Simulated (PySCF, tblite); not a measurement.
**C7H4FNO: geometry, infrared bands, NMR shifts, spin-spin couplings and electronic excitations**

Aim: predict the infrared bands, NMR shifts, spin-spin couplings and electronic excitations of C7H4FNO (`O=C=Nc1ccccc1F`).

Programs: tblite 0.8.0 and PySCF 2.14.0, with density-fitted response routines of our own. Each step states its level of theory. These are calculated values for one molecule in the gas phase, unless marked as measured. Atoms are numbered from 0 throughout.

### 1 Starting geometry

14 atoms, charge 0, multiplicity 1; geometry from: force field or distance geometry start.

Bonds of the start (Å): O0–C1 1.27, C1–N2 1.27, N2–C3 1.44, C3–C4 1.38, C4–C5 1.39, C5–C6 1.37, C6–C7 1.40, C7–C8 1.39, C8–F9 1.35, C8–C3 1.39, C4–H10 1.08, C5–H11 1.10, C6–H12 1.08, C7–H13 1.08.

### 2 Relaxing the molecule with GFN2-xTB

The job: settings as JSON, then the geometry in Å.

```
{"job": {"kind": "relax", "xc": "GFN2-xTB", "basis": "xTB"}, "charge": 0, "multiplicity": 1}
O      3.902700     0.440900     0.713200
C      2.932200     0.594900    -0.096700
N      1.958800     0.717000    -0.898600
C      0.633400     0.346500    -0.459200
C     -0.240100     1.249700     0.114000
C     -1.494200     0.804100     0.514400
C     -1.866600    -0.503600     0.377500
C     -0.980200    -1.430700    -0.178500
C      0.265900    -0.985400    -0.589400
F      1.170700    -1.821600    -1.143700
H      0.036300     2.287000     0.220900
H     -2.169500     1.545500     0.958700
H     -2.852600    -0.787200     0.728200
H     -1.297500    -2.457700    -0.282800
```

Started as:

```sh
$ OMP_NUM_THREADS=1 python probes_run.py task.json out
```

The driver reads the jobs from task.json and runs them one after another.

**Question.** This job is followed by: GFN2-xTB harmonic vibrations, gas phase; PBE0-D3(BJ)/def2-SVP geometry optimisation, gas phase; GIAO PBE0/pcSseg-1 NMR shielding, non-relativistic, gas phase; B3LYP/pcJ-1 indirect spin-spin coupling, non-relativistic, gas phase; TDDFT PBE0/def2-SVPD, vertical, gas phase, core orbitals frozen in the response; GIAO KT2/pcSseg-1 NMR shielding, non-relativistic, gas phase. What will the session give for the following? strongest single infrared mode (GFN2-xTB); zero-point energy (GFN2-xTB); point group; rotational constants (main isotopes); 13C shifts against TMS (PBE0/pcSseg-1); 1H shifts against TMS (PBE0/pcSseg-1); 17O shifts against H2O (PBE0/pcSseg-1); 15N shifts against NH3 (PBE0/pcSseg-1); 19F shifts against CFCl3 (PBE0/pcSseg-1); surface potential, 1st and 99th percentile; largest coupling of the table (B3LYP/pcJ-1); lowest singlet (PBE0/def2-SVPD); brightest single state of those computed; lowest triplet; vertical ionisation energy (ΔSCF); range of the shift of F9.

**Answer**, as computed:

```
                                   quantity                                                value
  strongest single infrared mode (GFN2-xTB)                               2487 cm⁻¹, 2167 km/mol
               zero-point energy (GFN2-xTB)                                        58.3 kcal/mol
                                point group                                                   Cs
       rotational constants (main isotopes)                                 3.20, 0.95, 0.73 GHz
     13C shifts against TMS (PBE0/pcSseg-1)  165.8, 132.5, 131.1, 130.9, 129.6, 127.6, 120.5 ppm
      1H shifts against TMS (PBE0/pcSseg-1)                           7.26, 7.24, 7.23, 7.22 ppm
     17O shifts against H2O (PBE0/pcSseg-1)                                            177.3 ppm
     15N shifts against NH3 (PBE0/pcSseg-1)                                             59.5 ppm
   19F shifts against CFCl3 (PBE0/pcSseg-1)                                           -124.6 ppm
   measured, and computed on the same scale                              F9 δ -122.8, -124.6 ppm
      surface potential, 1st and 99th percentile                                   -1.03 V and 1.17 V
largest coupling of the table (B3LYP/pcJ-1)                             1J(C,F) C8–F9, -313.7 Hz
            lowest singlet (PBE0/def2-SVPD)                          5.11 eV (243 nm), f = 0.028
   brightest single state of those computed                          state 7, 6.71 eV, f = 0.523
                             lowest triplet                                              3.77 eV
          vertical ionisation energy (ΔSCF)                                              8.90 eV
                   range of the shift of F9                                 -146.1 to -124.6 ppm
```

Relaxing lowered the energy by 1.281 eV in 81 steps; the close pair that moved most is O0–C1, from 1.273 to 1.155 Å (GFN2-xTB). No mode is imaginary among the 36: a minimum at this level. The strongest single mode, at 2487 cm⁻¹, moves mainly C1. GFN2-xTB is a fitted tight-binding method: band positions and strengths are rough. Its intensities can rank the bands wrongly. The optimisation took 8 steps and gained 0.179 eV; among the close pairs (by a distance rule), N2–C3 changed most, from 1.319 to 1.379 Å (PBE0/def2-SVP). At PBE0/pcSseg-1: Shielding is most anisotropic at C1 (span 311 ppm, paramagnetic term -210 ppm). The one measured 19F shift is missed by -1.8 ppm (computed less measured, unscaled). Vibration, temperature and solvent are missing from the calculation, and it holds one conformer, so part of the miss against the measured shifts is not the functional's. At PBE0/pcSseg-1, counted by nearest atom on the grid, the HOMO lies on C3, C6 about 17 % each; N2 14 %, the LUMO on C3, C6 about 20 % each; C4, C7 about 12 % each. Couplings across rotatable bonds belong to this one conformer; where others are populated, the observed values are averages. The first singlet state (HOMO→LUMO+1 0.40, HOMO−1→LUMO 0.28) lies at 5.11 eV and is weak; of the 10 states computed, the strongest absorption comes from state 7 at 6.71 eV. The lowest triplet lies 1.34 eV below the lowest singlet (triplets in Tamm-Dancoff, singlets in full TDDFT). ΔSCF puts the ionisation energy at 8.90 eV, 1.79 eV above −ε(HOMO). Across the 2 runs the shift of F9 moves most, between -146.1 (KT2/pcSseg-1) and -124.6 ppm (PBE0/pcSseg-1).

**Sources of the measured values.**

From G. Saielli, R. Bini, A. Bagno, Computational 19F NMR. 2. Organic compounds, RSC Adv. 2014, ESI (exp. from Berger-Braun-Kalinowski 1994 and Everett 1995): 19F shift of F9 against CFCl3 (phase not stated) -122.8 ppm.

Wall-clock times with 14 atoms in the input: PBE0/pcSseg-1 NMR shielding in PySCF, 27 s; KT2/pcSseg-1 NMR shielding in PySCF, 32 s; B3LYP/pcJ-1 indirect spin-spin coupling in PySCF, 53 s; PBE0-D3(BJ)/def2-SVP geometry optimisation in PySCF, 92 s; TDDFT PBE0/def2-SVPD in PySCF, 2.7 min. They ran on one thread of Arm Neoverse V2. The times give a sense of scale, and aren't a controlled comparison. The hosts were shared with other jobs, which can slow a run.
